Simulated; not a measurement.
# C₆H₁₆O₄Ti: one molecule under many settings, part 2 of 2

Gaussian basis; the settings change from run to run. The steps go on from the part before.

### Step 8. BHLYP/pcseg-2

Set apart from the defaults: D3(BJ) dispersion, the search for lower states set to full.

Contents of in.yaml:

```yaml
crystal:
  periodic: [false, false, false]
  atoms:
    - {symbol: C, position_ang: [-1.147479, -3.531676, -0.808965]}
    - {symbol: C, position_ang: [-0.671515, -2.663864, 0.334791]}
    - {symbol: O, position_ang: [-0.554793, -1.330738, -0.068074]}
    - {symbol: Ti, position_ang: [-0.988266, 0.348638, 0.377703]}
    - {symbol: O, position_ang: [-2.484399, 0.321273, 1.407851]}
    - {symbol: O, position_ang: [-1.257238, 1.283549, -1.117758]}
    - {symbol: C, position_ang: [-0.866860, 2.281396, -2.011000]}
    - {symbol: C, position_ang: [0.485244, 2.865628, -1.662956]}
    - {symbol: O, position_ang: [0.344932, 1.055861, 1.326966]}
    - {symbol: C, position_ang: [1.677238, 1.049933, 1.738698]}
    - {symbol: C, position_ang: [2.290837, -0.332032, 1.674741]}
    - {symbol: H, position_ang: [-1.215445, -4.575719, -0.492236]}
    - {symbol: H, position_ang: [-0.455313, -3.468755, -1.651081]}
    - {symbol: H, position_ang: [-2.133278, -3.209299, -1.150772]}
    - {symbol: H, position_ang: [-1.366783, -2.738274, 1.181502]}
    - {symbol: H, position_ang: [0.308968, -3.010199, 0.687612]}
    - {symbol: H, position_ang: [-3.385206, 0.524990, 1.154805]}
    - {symbol: H, position_ang: [-0.845090, 1.853475, -3.021237]}
    - {symbol: H, position_ang: [-1.629547, 3.070490, -2.010789]}
    - {symbol: H, position_ang: [0.754927, 3.649829, -2.374866]}
    - {symbol: H, position_ang: [0.472881, 3.296579, -0.659506]}
    - {symbol: H, position_ang: [1.257460, 2.093060, -1.694586]}
    - {symbol: H, position_ang: [2.245901, 1.745500, 1.107228]}
    - {symbol: H, position_ang: [1.721776, 1.436304, 2.764530]}
    - {symbol: H, position_ang: [3.334181, -0.298651, 1.998672]}
    - {symbol: H, position_ang: [2.255293, -0.725417, 0.656353]}
    - {symbol: H, position_ang: [1.749876, -1.022482, 2.325874]}
basis:
  gaussian: {orbitals: pcseg-2}
hamiltonian: {xc: {name: BHLYP}, dispersion: d3bj}
scf: {lower_state_search: full}
output: {forces: true}
```

Command:

```console
$ dft run in.yaml --threads 11 --pin off --events-out ev --progress --plain --max-ram 120832MiB --backend cuda --devices 0, --max-vram 75GiB
```

What it wrote (excerpt; [...] marks lines left out):

```text
Functional definition: BHLYP
  name "BHLYP"
  cite "Becke, J. Chem. Phys. 98, 1372 (1993) doi:10.1063/1.464304"
  cite "Becke, Phys. Rev. A 38, 3098 (1988) doi:10.1103/PhysRevA.38.3098"
  cite "Lee, Yang & Parr, Phys. Rev. B 37, 785 (1988) doi:10.1103/PhysRevB.37.785"
[...]
3218 factors; their error is unknown
[...]
mean field -37788.99538752 eV, -1388.7199661902 hartree, gradient 2.8e-5 eV, S^2 0.000000; 3 other end points of the search recorded, 0 dependent functions left out
[...]
reference -37788.99570488 eV, -1388.7199778531 hartree; 53, 53 occupied and 527, 527 virtual orbitals, 3218 factors
Total energy: -37789.86327544 eV, -1388.7518604832 hartree
Atom 0 at    -1.147479    -3.531676    -0.808965 Å, force    -0.067045    -0.109615    -0.161884 eV/Å
Atom 1 at    -0.671515    -2.663864     0.334791 Å, force     0.103966    -0.093777     0.251252 eV/Å
[...]
Atom 17 at    -0.845090     1.853475    -3.021237 Å, force    -0.005631     0.139307     0.358343 eV/Å
Atom 18 at    -1.629547     3.070490    -2.010789 Å, force     0.261353    -0.277151     0.011879 eV/Å
Atom 19 at     0.754927     3.649829    -2.374866 Å, force    -0.085553    -0.234524     0.207534 eV/Å
Atom 20 at     0.472881     3.296579    -0.659506 Å, force     0.006827    -0.137932    -0.300546 eV/Å
Atom 21 at     1.257460     2.093060    -1.694586 Å, force    -0.230564     0.228512     0.017650 eV/Å
Atom 22 at     2.245901     1.745500     1.107228 Å, force    -0.208541    -0.243662     0.206331 eV/Å
Atom 23 at     1.721776     1.436304     2.764530 Å, force    -0.025189    -0.138688    -0.360050 eV/Å
Atom 24 at     3.334181    -0.298651     1.998672 Å, force    -0.309987    -0.003950    -0.095073 eV/Å
Atom 25 at     2.255293    -0.725417     0.656353 Å, force     0.003324     0.117325     0.310927 eV/Å
Atom 26 at     1.749876    -1.022482     2.325874 Å, force     0.156357     0.204652    -0.200671 eV/Å
Dipole moment:     0.154069     0.022018    -0.170803 e Å
```

Wall time 4.7 s (1 × H100 with 11 threads of AMD EPYC 7R13, shared host).

Largest force 0.583 eV/Å, dipole 1.11 D.

### Step 9. r2SCANh/def2-TZVPD

Set apart from the defaults: unrestricted orbitals, high accuracy.

Edit in.yaml of step 8 so:

```diff
@@ -31,5 +31,5 @@
 basis:
-  gaussian: {orbitals: pcseg-2}
-hamiltonian: {xc: {name: BHLYP}, dispersion: d3bj}
-scf: {lower_state_search: full}
-output: {forces: true}
+  gaussian: {orbitals: def2-TZVPD}
+magnetization: {spin_polarized: true, initial_magnetization: 0}
+hamiltonian: {xc: {name: r2SCANh}}
+accuracy: high
```

Same command.

What it wrote (excerpt; [...] marks lines left out):

```text
Functional definition: r2SCANh
  name "r2SCANh"
  cite "Bursch, Neugebauer, Ehlert & Grimme, J. Chem. Phys. 156, 134105 (2022) doi:10.1063/5.0086040"
  cite "Furness, Kaplan, Ning, Perdew & Sun, J. Phys. Chem. Lett. 11, 8208 (2020) doi:10.1021/acs.jpclett.0c02405"
  cite "Furness, Kaplan, Ning, Perdew & Sun, J. Phys. Chem. Lett. 11, 9248 (2020) doi:10.1021/acs.jpclett.0c03077"
  parent r2scan
[...]
9624 factors; integrals over basis functions are off by at most 7.3e-8 eV
[...]
mean field -37788.73759603 eV, -1388.7104925278 hartree, gradient 4.4e-8 eV, S^2 0.000000; 0 other end points of the search recorded, 0 dependent functions left out
reference -37788.73760405 eV, -1388.7104928224 hartree; 53, 53 occupied and 521, 521 virtual orbitals, 9624 factors
Total energy: -37788.73760405 eV, -1388.7104928224 hartree
```

Run time: 12 s. Hardware: 1 × H100 with 11 threads of AMD EPYC 7R13, shared host; peak host memory 3 GiB.

⟨S²⟩ 0.000.

### Step 10. All runs side by side

| level | charge | multiplicity | geometry | functions | energy (eV) | time |
| --- | --- | --- | --- | --- | --- | --- |
| PBE0/6-31G* | 0 | 1 | relaxed | 218 | -37768.305 | 3.3 s |
| r2SCAN/def2-mTZVPP | 0 | 1 | shaken, point charge | 323 | -37777.585 | 6 s |
| BLYP/def2-TZVPD | 0 | 1 | relaxed | 574 | -37796.023 | 2.3 s |
| revPBE/def2-mTZVP | 0 | 1 | relaxed | 291 | -37789.787 | 1.9 s |
| CAM-B3LYP/def2-mTZVPP | 0 | 1 | relaxed | 323 | -37791.947 | 1.8 s |
| SVWN5/def2-mTZVP | 0 | 1 | relaxed | 291 | -37623.633 | 1.6 s |
| BHLYP/pcseg-2 | 0 | 1 | relaxed | 580 | -37789.863 | 4.7 s |
| r2SCANh/def2-TZVPD | 0 | 1 | relaxed | 574 | -37788.738 | 12 s |

### Step 11. Results

The summary covers parts 1 to 2.

```
                                         quantity                     value
                                             runs                         8
                                         quickest   SVWN5/def2-mTZVP, 1.6 s
                                          slowest  r2SCANh/def2-TZVPD, 12 s
spread of total energies, same state and geometry                  172.4 eV
                  dipole, same state and geometry            1.04 to 1.12 D
```

In words: r2SCANh/def2-TZVPD took 8 times as long as SVWN5/def2-mTZVP. The jobs differ in tasks and options as well as level. Total energies at one charge and spin differ by 172 eV between levels, so only differences within one level mean anything. At the PBE0-D4/def2-TZVP geometry and in the same state, runs without warnings or point charges leave forces up to 0.93 eV/Å (SVWN5/def2-mTZVP). At that geometry and state the dipole changes by 8 % between the lowest and highest value.
